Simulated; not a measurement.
# AlGaN2: energy landscapes

Aim: for AlGaN2, get the zone-centre phonons and freeze in mode 4 at growing amplitude.

Method: DFT r2SCAN, scalar-relativistic, plane waves, PAW.

1 further run of the same task is left out (set aside as unsound or not needed). Runs told in other sessions of the task aren't counted.

## Step 1: Starting point

The structure is tetragonal, space group P-4m2 (No. 115). The conventional cell has a = 3.139 Å, b = 3.139 Å, c = 4.422 Å, α = 90.00°, β = 90.00°, γ = 90.00°. Al (site symmetry -4m2) has 4 N at 1.89 Å in its first shell of neighbours. Around Ga (site symmetry -4m2) lie 4 N at 1.95 Å. N (site symmetry 2mm) has 2 Al at 1.89 Å and 2 Ga at 1.95 Å in its first shell of neighbours.

As a file:

```cif
data_structure
_symmetry_space_group_name_H-M 'P 1'
_symmetry_Int_Tables_number 1
_cell_length_a 3.1385
_cell_length_b 3.1385
_cell_length_c 4.4224
_cell_angle_alpha 90.000
_cell_angle_beta 90.000
_cell_angle_gamma 90.000
_cell_volume 43.56
loop_
_atom_site_label
_atom_site_type_symbol
_atom_site_fract_x
_atom_site_fract_y
_atom_site_fract_z
_atom_site_occupancy
Al1 Al 0.50000 0.50000 0.50000 1
Ga1 Ga 0.00000 0.00000 0.00000 1
N1 N 0.50000 0.00000 0.73908 1
N2 N 0.00000 0.50000 0.26092 1
```

It goes back to an entry of the Materials Project, which need not be the stable form.

It is the result of an earlier relaxation at this level (volume 10.89 Å³/atom; gap on the mesh: 3.37 eV).

## Step 2: Zero of the scan

Contents of input.yaml:

```yaml
crystal:
  lattice:
    - [3.13852642, 0.0, 0.0]
    - [0.0, 3.13852642, 0.0]
    - [0.0, 0.0, 4.4223567276]
  atoms:
    - { symbol: Al, position: [0.5, 0.5, 0.5] }
    - { symbol: Ga, position: [0.0, 0.0, 0.0] }
    - { symbol: "N", position: [0.5, 0.0, 0.7390831705] }
    - { symbol: "N", position: [0.0, 0.5, 0.2609168295] }
basis:
  ecutwfc: 500
kpoints:
  mp_grid: { grid: [8, 8, 6] }
hamiltonian:
  xc: r2scan
scf:
  occupations: { method: gaussian, width: 0.05 }
output:
  forces: true
  stress: true
  eigenvalues: true
```

Command:

```bash
> dft run input.yaml --threads 2 --pin off --max-ram 5120MiB --backend cpu --events-out ev --progress --plain --runs-dir out
```

Standard output (excerpt; [...] marks lines left out):

```text
Warning: RAYON_NUM_THREADS=2 ignored (pool sized by the plan → 2); use --threads N
[...]
Pseudopotentials: kind: paw
Pseudopotential: Al, paw, valence charge 3, recommended cutoff 500 eV (meta_gga), Al.paw
Pseudopotential: Ga, paw, valence charge 13, recommended cutoff 500 eV (meta_gga), Ga.paw
Pseudopotential: N, paw, valence charge 5, recommended cutoff 500 eV (meta_gga), N.paw
Functional definition: r2SCAN
[...]
Crystal: 4 atoms, lattice volume = 43.562 Å³
Basis set: ecut = 500 eV, 1093 PW (Γ), exchange–correlation on 96×96×144 points (64 copies of the dense FFT grid, shifted against one another)
Bands: 17, of which v1, the nominal top of the filled ones, is band 13 counted from 1 (12 counted from 0)
Symmetry: 8 space group operations
Space group: P-4m2 (ITA 115), of the structure as read, at distance tolerance 3.5e-5 Å
k-points: 60 of 384 (time reversal used)
[...]
SCF iter   1: F=—  HF=-5104.706758 eV  |F-HF|=—  |Δ(HF+E_count)|=         —  Δρ=9.79e-3  dr2=2.46e-2  dr2_τ=2.49e-1  ethr=1.77e-3  ⟨swp⟩=5.5  Hψ=5193  notcnv=0
[...]
SCF iter   8: F=-5104.807968 eV  HF=-5104.807968 eV  |F-HF|=3.60e-8  |Δ(HF+E_count)|=   1.02e-7  Δρ=1.17e-5  dr2=6.30e-8  dr2_τ=1.22e-9  ethr=3.85e-10  ⟨swp⟩=3.0  Hψ=3809  notcnv=0
[...]
SCF converged after 8 iterations
Free energy (F): -5104.807968 eV
[...]
E sigma→0 (E₀):  -5104.807968 eV
Fermi energy:    9.856585 eV
[...]
--- Forces (eV/Å), atoms counted from 1 ---
  atom   1  Al    -0.00000000     0.00000000     0.00000000
  atom   2  Ga    -0.00000000     0.00000000     0.00000000
  atom   3  N      0.00000000     0.00000000     0.00047643
  atom   4  N      0.00000000     0.00000000    -0.00047643
[...]
--- Stress (GPa, compression-positive) ---
        0.002533       0.000000      -0.000000
        0.000000       0.002533       0.000000
       -0.000000       0.000000       0.010500
  P = ⅓ Tr σ = 0.0052 GPa (0.052 kbar)
--- Band table (eV; the first three rows and the last of 60) ---
  k-point 0: bands = ["-8.1275", "-6.5656", "-5.2170", "-5.2170", "-5.1504", "-4.9968", "-4.1002", "2.5625", "5.7777", "5.7777", "7.9584", "8.1718", "8.1718", "11.5409", "12.2604", "16.5610", "20.2805"]
[...]
```

Wall time 5.3 s (2 threads of Intel Xeon Platinum 8259CL at 2.50GHz (Skylake/Cascade Lake), shared host); peak memory 0.51 GiB.

Reference values: F = -5104.8080 eV; pressure 0.01 GPa; largest force 0.000 eV/Å; gap on the mesh 3.37 eV.

## Step 3: Normal modes

Changes to input.yaml since step 2:

```diff
@@ -19,4 +19,8 @@
 output:
-  forces: true
-  stress: true
   eigenvalues: true
+phonons:
+  method: fd
+  supercell: [1, 1, 1]
+  amplitude: 0.02
+  eigenvectors: true
+  dielectric: false
```

Command:

```bash
> dft run input.yaml --threads 2 --pin off --max-ram 5120MiB --backend cpu --events-out ev --progress --plain --runs-dir out
```

Standard output (excerpt; [...] marks lines left out):

```text
Warning: RAYON_NUM_THREADS=2 ignored (pool sized by the plan → 2); use --threads N
[...]
[... 5 set-up lines as earlier in the session ...]
[...]
Crystal: 4 atoms, lattice volume = 43.562 Å³
Basis set: ecut = 500 eV, 1093 PW (Γ), exchange–correlation on 144×144×216 points (216 copies of the dense FFT grid, shifted against one another)
Bands: 17, of which v1, the nominal top of the filled ones, is band 13 counted from 1 (12 counted from 0)
[... 1 set-up line as earlier in the session ...]
k-points: 60 of 384 (time reversal used)
[...]
  atom   4  N      0.00000000     0.00000000    -0.00043134
[...]
--- Band table (eV; the first three rows and the last of 60) ---
  k-point 0: bands = ["-8.1273", "-6.5656", "-5.2171", "-5.2171", "-5.1504", "-4.9969", "-4.1001", "2.5626", "5.7779", "5.7779", "7.9585", "8.1719", "8.1719", "11.5410", "12.2604", "16.5610", "20.2805"]
[...]
--- Phonons: 5 displaced members + reference (amplitude 0.02 Å, Σ member SCF iterations 38) ---
  symmetry images taken by strict's conditions (phonons.symmetry_images: auto; settled by no image being taken that strict refuses)
  ASR residual: 9.722e-3 → 0.000e0 eV/Å²; symmetrization residual: 5.107e-3 eV/Å²
  largest component of a force at the reference: 4.3e-4 eV/Å
  ASR residual per site (eV/Å²): 9.72e-3 7.75e-3 6.90e-3 6.90e-3
  Γ frequencies (cm⁻¹): 0.00 0.00 0.00 263.59 263.59 446.33 583.39 583.39 627.96 675.45 675.45 708.65
  density of states and harmonic sums: on the 20×20×14 q-mesh, interpolated from the force constants of a 1×1×1 supercell (no non-analytic term)
  largest difference from the sums on the solved wave vectors: F 3.17e-1 eV, S 5.76e-4 and C_V 2.58e-4 eV/K
[...]
```

Run time: 73 s. Hardware: 2 threads of Intel Xeon Platinum 8259CL at 2.50GHz (Skylake/Cascade Lake), shared host; peak memory 0.88 GiB.

Wavenumbers in cm⁻¹, from the file of eigenvectors (i: imaginary; no LO–TO term): 1: 0, 2: 0, 3: 0, 4: 264, 5: 264, 6: 446, 7: 583, 8: 583, 9: 628, 10: 675, 11: 675, 12: 709. Three modes near zero are the rigid translations.

## Step 4: The scan: a frozen normal mode

Mode 4 of the phonon run on this cell, counted from the lowest, is frozen in: each atom moves by x times its row below, so x is the largest displacement.

```
atom      ux      uy     uz
 Al1   0.707   0.707  0.000
 Ga2  -0.385  -0.385  0.000
  N3  -0.045   0.601  0.000
  N4   0.601  -0.045  0.000
```

## Step 5: x = -0.300 Å

Contents of input.yaml:

```yaml
crystal:
  lattice:
    - [3.13852642, 0.0, 0.0]
    - [0.0, 3.13852642, 0.0]
    - [0.0, 0.0, 4.4223567276]
  atoms:
    - { symbol: Al, position: [0.4324103079, 0.4324103079, 0.5] }
    - { symbol: Ga, position: [0.0368336895, 0.0368336895, 0.0] }
    - { symbol: "N", position: [0.5042588031, -0.0574094746, 0.7390831705] }
    - { symbol: "N", position: [-0.0574094746, 0.5042588031, 0.2609168295] }
basis:
  ecutwfc: 500
kpoints:
  mp_grid: { grid: [8, 8, 6] }
hamiltonian:
  xc: r2scan
scf:
  occupations: { method: gaussian, width: 0.05 }
output:
  forces: true
  stress: true
  eigenvalues: true
  write_density: true
  write_potential: true
  elf: true
  volumetric_format: npy
```

Command:

```bash
> dft run input.yaml --threads 2 --pin off --max-ram 5120MiB --backend cpu --events-out ev --progress --plain --runs-dir out
```

Standard output:

```text
Warning: RAYON_NUM_THREADS=2 ignored (pool sized by the plan → 2); use --threads N
Engine: dft, x86_64-unknown-linux-gnu
[... 5 set-up lines as earlier in the session ...]
  parameter k0 = 0.174
  parameter k1 = 0.065
  parameter a1 = 4.9479
  exchange = r2scan_x(k0 = k0, k1 = k1, a1 = a1)
  correlation = r2scan_c
Crystal: 4 atoms, lattice volume = 43.562 Å³
Basis set: ecut = 500 eV, 1093 PW (Γ), exchange–correlation on 96×96×144 points (64 copies of the dense FFT grid, shifted against one another)
Bands: 17, of which v1, the nominal top of the filled ones, is band 13 counted from 1 (12 counted from 0)
Symmetry: 2 space group operations
Space group: C2 (ITA 5), of the structure as read, at distance tolerance 3.5e-5 Å
k-points: 114 of 384 (time reversal used)
Non-local potential: Al, projectors of the file, l = 0: 2, l = 1: 2, l = 2: 1
Non-local potential: Ga, projectors of the file, l = 0: 2, l = 1: 2, l = 2: 3, l = 3: 1
Non-local potential: N, projectors of the file, l = 0: 2, l = 1: 2, l = 2: 1
PAW form: soft (Blöchl's): semilocal exchange-correlation on the pseudo side does not see the compensation charge
PAW frozen core: Al, regenerated for the run's functional (the file was generated under x = pbe(κ = 0.804, μ = 0.2195149727645171), c = pbe(β = 0.06672455060314922))
PAW frozen core: Ga, regenerated for the run's functional (the file was generated under x = pbe(κ = 0.804, μ = 0.2195149727645171), c = pbe(β = 0.06672455060314922))
PAW frozen core: N, regenerated for the run's functional (the file was generated under x = pbe(κ = 0.804, μ = 0.2195149727645171), c = pbe(β = 0.06672455060314922))
PAW one-centre angular grid: Al, 302 points (default); XC on 160 Gauss nodes
PAW one-centre angular grid: Ga, 590 points (default); XC on 160 Gauss nodes
PAW one-centre angular grid: N, 302 points (default); XC on 160 Gauss nodes
Initial density: superposition of atomic densities (neutral atoms: chi_scale 0, normalization atom), corrected by the library's trained network
Initial wavefunctions: pseudopotential atomic-orbital guess
Functional: x = r2scan, c = r2scan; τ floored in thin density (d = 2e-4 eV/Å³)
SCF iter   1: F=—  HF=-5104.057336 eV  |F-HF|=—  |Δ(HF+E_count)|=         —  Δρ=9.73e-3  dr2=2.43e-2  dr2_τ=2.34e-1  ethr=1.77e-3  ⟨swp⟩=5.6  Hψ=10040  notcnv=0
preconditioner: auto → none  [insulator: Δε(μ)=3.018 eV  Ē_g=16.481 eV  σ=0.050 eV  W_gap=1.00  n_scr=14 (ndim 8)  ℏωp=28.7 eV  f_vac=0.000  D(μ)=0.00/eV (n_scr^D=0)  ε∞_Penn≈4.0]
SCF iter   2: F=—  HF=-5104.158505 eV  |F-HF|=—  |Δ(HF+E_count)|=   1.01e-1  Δρ=4.40e-3  dr2=4.64e-3  dr2_τ=1.84e-4  ethr=9.35e-5  ⟨swp⟩=2.0  Hψ=4793  notcnv=0
SCF iter   3: F=—  HF=-5104.158335 eV  |F-HF|=—  |Δ(HF+E_count)|=   1.70e-4  Δρ=2.65e-3  dr2=1.11e-3  dr2_τ=6.55e-5  ethr=1.79e-5  ⟨swp⟩=2.0  Hψ=3547  notcnv=0
SCF iter   4: F=—  HF=-5104.158337 eV  |F-HF|=—  |Δ(HF+E_count)|=   1.63e-6  Δρ=6.44e-4  dr2=2.10e-4  dr2_τ=5.34e-5  ethr=4.28e-6  ⟨swp⟩=2.0  Hψ=3206  notcnv=0
SCF iter   5: F=—  HF=-5104.158284 eV  |F-HF|=—  |Δ(HF+E_count)|=   5.23e-5  Δρ=1.37e-4  dr2=8.18e-6  dr2_τ=4.76e-7  ethr=8.09e-7  ⟨swp⟩=2.3  Hψ=3293  notcnv=0
SCF iter   6: F=—  HF=-5104.158284 eV  |F-HF|=—  |Δ(HF+E_count)|=   2.59e-7  Δρ=7.44e-5  dr2=2.53e-6  dr2_τ=1.60e-7  ethr=3.15e-8  ⟨swp⟩=2.0  Hψ=3316  notcnv=0
SCF iter   7: F=—  HF=-5104.158284 eV  |F-HF|=—  |Δ(HF+E_count)|=   2.60e-7  Δρ=3.66e-5  dr2=6.15e-7  dr2_τ=8.78e-9  ethr=9.74e-9  ⟨swp⟩=2.0  Hψ=2622  notcnv=0
SCF iter   8: F=-5104.158284 eV  HF=-5104.158284 eV  |F-HF|=3.23e-8  |Δ(HF+E_count)|=   9.14e-8  Δρ=1.09e-5  dr2=5.60e-8  dr2_τ=1.10e-9  ethr=3.85e-10  ⟨swp⟩=6.0  Hψ=11784  notcnv=0
SCF 1 converged in 8 iterations: F = -5104.158284 eV  dr2 = 5.60e-8
SCF converged after 8 iterations
Free energy (F): -5104.158284 eV
Harris-Foulkes:  -5104.158284 eV  (|F-HF|=3.23e-8)
Internal energy: -5104.158284 eV  (E = F + TS)
E sigma→0 (E₀):  -5104.158284 eV
Fermi energy:    9.741416 eV
--- Per-component energies (eV) ---
  E_band       = -12.540997
  E_kinetic    = 406.436567
  E_local      = -2455.495558  (includes V_loc(G=0)·N_el)
  E_nonlocal   = 530.239430
  E_hartree    = 1114.473165
  E_xc         = -220.423180
  E_vxc        = -262.527445  (∫ρ·V_xc dr)
  E_paw        = -2738.854743  (= ΣΔE_a)
  E_vpaw       = -474.392191  (= ΣTr[D̂ρ^β])
  E_aug_tail   = -0.000003  (compensation charges beyond the density's cutoff)
  E_vtau       = 14.256373  (kinetic-family band-sum trace: ∫τ·v_τ [+ j·A + Jᵃ·Aᵃ] dr)
  E_ewald      = -1739.761655
  E_core_change = -0.772307  (= ΣΔE_core)
  E_smearing   = -0.000000  (= −TS)
  E_closure    = -0.000000  (closes the sum)
  Σ components = -5104.158284   (vs F -5104.158284, Δ=0.00e0)
--- Forces (eV/Å), atoms counted from 1 ---
  atom   1  Al     1.41848612     1.41848612     0.00000000
  atom   2  Ga    -1.86524967    -1.86524967     0.00000000
  atom   3  N     -0.19553956     0.64230524    -0.07017371
  atom   4  N      0.64230524    -0.19553956     0.07017371
  max |Σ_I F_I| component: 2.14e-6 eV/Å
--- Stress (GPa, compression-positive) ---
       -2.652500      -1.325854      -2.358383
       -1.325854      -2.652500       2.358383
       -2.358409       2.358409       4.084592
  P = ⅓ Tr σ = -0.4068 GPa (-4.068 kbar)
--- Band table (eV; the first three rows and the last of 114) ---
  k-point 0: bands = ["-8.1460", "-6.5022", "-5.3458", "-5.3323", "-5.2721", "-5.1523", "-4.2379", "2.6034", "5.8846", "6.0059", "8.0428", "8.1435", "8.2057", "11.2772", "11.9339", "16.3031", "19.9538"]
  k-point 1: bands = ["-8.0246", "-6.5671", "-5.3510", "-5.3219", "-5.2718", "-5.1522", "-4.4395", "2.9168", "6.0011", "6.1214", "7.4266", "7.9746", "8.0451", "11.8306", "12.3805", "16.4290", "19.6413"]
  k-point 2: bands = ["-7.6899", "-6.7926", "-5.3573", "-5.2930", "-5.2668", "-5.1516", "-4.8311", "3.6810", "6.2147", "6.3424", "6.4808", "7.5733", "7.6431", "12.8447", "13.3551", "16.6931", "18.5524"]
  k-point 113: bands = ["-6.7032", "-6.5285", "-5.3448", "-5.1794", "-5.1752", "-4.0035", "-3.7704", "3.1193", "3.7375", "4.2401", "4.6264", "5.0820", "5.1558", "14.3908", "14.4360", "18.0209", "19.2976"]
```

Run time: 16 s. Hardware: 2 threads of Intel Xeon Platinum 8259CL at 2.50GHz (Skylake/Cascade Lake), shared host; peak memory 0.56 GiB.

The maps below are laid out on this run's own conventional cell (a, b, c = 4.439, 4.439, 4.422 Å).

Density in a lattice plane of the grid's cell (edges 4.44 and 4.42 Å, at 0.500 of the third edge), which holds Al and Ga.

Ten even steps from '0' (0.04 e/Å³) to '9' (45.15 e/Å³):
```
000000000002564100000000
000000000000111000000000
000000000000000000000000
000000000000000000000000
000000000000000000000000
000000000000000000000000
000000000000000000000000
000000000000000000000000
000000000000000000000000
000000000000000000000000
000000000000000000000000
000000000000000000000000
000000000000000000000000
000000000000000000000000
000000000000000000000000
000000000000000000000000
000000000000000000000000
000000000000111000000000
000000000002564100000000
000000000003896200000000
```
Columns run along the first of these edges and rows up along the second, over one cell in 24 and 20 even steps from the bottom left corner. Atoms in the plane (fractional): Al at (0.93, 0.50), Ga at (0.54, 0.00).

ELF in the same plane.

Ten even steps from '0' (0.01) to '9' (0.73):
```
000011222210000012221000
011234432221000122322100
124567654222112233333110
246789876422222334554211
358999987432122356765321
368999986421112457776311
158998764310012356764200
025665432100001234431000
001232210000000122210000
000111100000000111100000
001232210000000122210000
025665432100001234431000
158998764310012356764200
368999986421112457776311
358999987432122356765321
246789876422222334554211
124567654222112233333110
011234432221000122322100
000011222210000012221000
000001112210131012221000
```
Columns run along the first of these edges and rows up along the second, over one cell in 24 and 20 even steps from the bottom left corner. Atoms in the plane (fractional): Al at (0.93, 0.50), Ga at (0.54, 0.00).

Both are smooth fields of the valence electrons: close to the nuclei they are not physical.

Outside the cores ELF peaks at 0.89 on the N–Al line, 0.8 Å from N; 0.85 on the N–Ga line, 0.7 Å from N; 0.82 in the shell around N, 0.7 Å from N.

## Step 6: At x = 0.225 Å

Contents of input.yaml:

```yaml
crystal:
  lattice:
    - [3.13852642, 0.0, 0.0]
    - [0.0, 3.13852642, 0.0]
    - [0.0, 0.0, 4.4223567276]
  atoms:
    - { symbol: Al, position: [0.5506922691, 0.5506922691, 0.5] }
    - { symbol: Ga, position: [-0.0276252671, -0.0276252671, 0.0] }
    - { symbol: "N", position: [0.4968058977, 0.0430571059, 0.7390831705] }
    - { symbol: "N", position: [0.0430571059, 0.4968058977, 0.2609168295] }
basis:
  ecutwfc: 500
kpoints:
  mp_grid: { grid: [8, 8, 6] }
hamiltonian:
  xc: r2scan
scf:
  occupations: { method: gaussian, width: 0.05 }
output:
  forces: true
  stress: true
  eigenvalues: true
```

Command:

```bash
> dft run input.yaml --threads 2 --pin off --max-ram 5120MiB --backend cpu --events-out ev --progress --plain --runs-dir out
```

Standard output (excerpt; [...] marks lines left out):

```text
Warning: RAYON_NUM_THREADS=2 ignored (pool sized by the plan → 2); use --threads N
[...]
[... 5 set-up lines as earlier in the session ...]
[...]
Crystal: 4 atoms, lattice volume = 43.562 Å³
Basis set: ecut = 500 eV, 1093 PW (Γ), exchange–correlation on 96×96×144 points (64 copies of the dense FFT grid, shifted against one another)
Bands: 17, of which v1, the nominal top of the filled ones, is band 13 counted from 1 (12 counted from 0)
[... 2 set-up lines as earlier in the session ...]
k-points: 114 of 384 (time reversal used)
[...]
SCF iter   8: F=-5104.438799 eV  HF=-5104.438799 eV  |F-HF|=3.56e-8  |Δ(HF+E_count)|=   9.96e-8  Δρ=1.15e-5  dr2=6.14e-8  dr2_τ=1.21e-9  ethr=3.85e-10  ⟨swp⟩=3.0  Hψ=7291  notcnv=0
[...]
SCF converged after 8 iterations
Free energy (F): -5104.438799 eV
[...]
E sigma→0 (E₀):  -5104.438799 eV
Fermi energy:    9.790848 eV
[...]
--- Forces (eV/Å), atoms counted from 1 ---
  atom   1  Al    -1.07854619    -1.07854619     0.00000000
  atom   2  Ga     1.45937609     1.45937609     0.00000000
  atom   3  N      0.10123589    -0.48206861    -0.04342365
  atom   4  N     -0.48206861     0.10123589     0.04342365
[...]
--- Stress (GPa, compression-positive) ---
       -1.509271      -0.808525       1.941307
       -0.808525      -1.509271      -1.941307
        1.941335      -1.941335       2.299907
  P = ⅓ Tr σ = -0.2395 GPa (-2.395 kbar)
--- Band table (eV; the first three rows and the last of 114) ---
  k-point 0: bands = ["-8.1386", "-6.5304", "-5.2896", "-5.2759", "-5.2265", "-5.0865", "-4.1788", "2.5857", "5.8396", "5.9072", "8.0056", "8.1558", "8.1938", "11.3879", "12.0718", "16.4082", "20.0870"]
[...]
```

Wall time 9.8 s (2 threads of Intel Xeon Platinum 8259CL at 2.50GHz (Skylake/Cascade Lake), shared host); peak memory 0.56 GiB.

## Step 7: x = -0.150 Å

Contents of input.yaml:

```yaml
crystal:
  lattice:
    - [3.13852642, 0.0, 0.0]
    - [0.0, 3.13852642, 0.0]
    - [0.0, 0.0, 4.4223567276]
  atoms:
    - { symbol: Al, position: [0.466205154, 0.466205154, 0.5] }
    - { symbol: Ga, position: [0.0184168447, 0.0184168447, 0.0] }
    - { symbol: "N", position: [0.5021294015, -0.0287047373, 0.7390831705] }
    - { symbol: "N", position: [-0.0287047373, 0.5021294015, 0.2609168295] }
basis:
  ecutwfc: 500
kpoints:
  mp_grid: { grid: [8, 8, 6] }
hamiltonian:
  xc: r2scan
scf:
  occupations: { method: gaussian, width: 0.05 }
output:
  forces: true
  stress: true
  eigenvalues: true
```

Command:

```bash
> dft run input.yaml --threads 2 --pin off --max-ram 5120MiB --backend cpu --events-out ev --progress --plain --runs-dir out
```

Standard output (excerpt; [...] marks lines left out):

```text
Warning: RAYON_NUM_THREADS=2 ignored (pool sized by the plan → 2); use --threads N
[...]
[... 5 set-up lines as earlier in the session ...]
[...]
Crystal: 4 atoms, lattice volume = 43.562 Å³
Basis set: ecut = 500 eV, 1093 PW (Γ), exchange–correlation on 96×96×144 points (64 copies of the dense FFT grid, shifted against one another)
Bands: 17, of which v1, the nominal top of the filled ones, is band 13 counted from 1 (12 counted from 0)
[... 2 set-up lines as earlier in the session ...]
k-points: 114 of 384 (time reversal used)
[...]
SCF iter   8: F=-5104.642667 eV  HF=-5104.642667 eV  |F-HF|=3.62e-8  |Δ(HF+E_count)|=   1.03e-7  Δρ=1.17e-5  dr2=6.29e-8  dr2_τ=1.23e-9  ethr=3.85e-10  ⟨swp⟩=3.0  Hψ=7277  notcnv=0
[...]
SCF converged after 8 iterations
Free energy (F): -5104.642667 eV
[...]
E sigma→0 (E₀):  -5104.642667 eV
Fermi energy:    9.826966 eV
[...]
--- Forces (eV/Å), atoms counted from 1 ---
  atom   1  Al     0.72590866     0.72590866     0.00000000
  atom   2  Ga    -1.00352385    -1.00352385     0.00000000
  atom   3  N     -0.04439203     0.32201283    -0.02048388
  atom   4  N      0.32201283    -0.04439203     0.02048388
[...]
--- Stress (GPa, compression-positive) ---
       -0.675488      -0.380909      -1.379606
       -0.380909      -0.675488       1.379606
       -1.379634       1.379634       1.028010
  P = ⅓ Tr σ = -0.1077 GPa (-1.077 kbar)
--- Band table (eV; the first three rows and the last of 114) ---
  k-point 0: bands = ["-8.1327", "-6.5501", "-5.2493", "-5.2415", "-5.1864", "-5.0374", "-4.1355", "2.5729", "5.8058", "5.8356", "7.9792", "8.1648", "8.1826", "11.4714", "12.1750", "16.4904", "20.1900"]
[...]
```

It took 9.4 s on 2 threads of Intel Xeon Platinum 8259CL at 2.50GHz (Skylake/Cascade Lake), shared host; peak memory 0.56 GiB.

(Continued in part 2 of 2.)
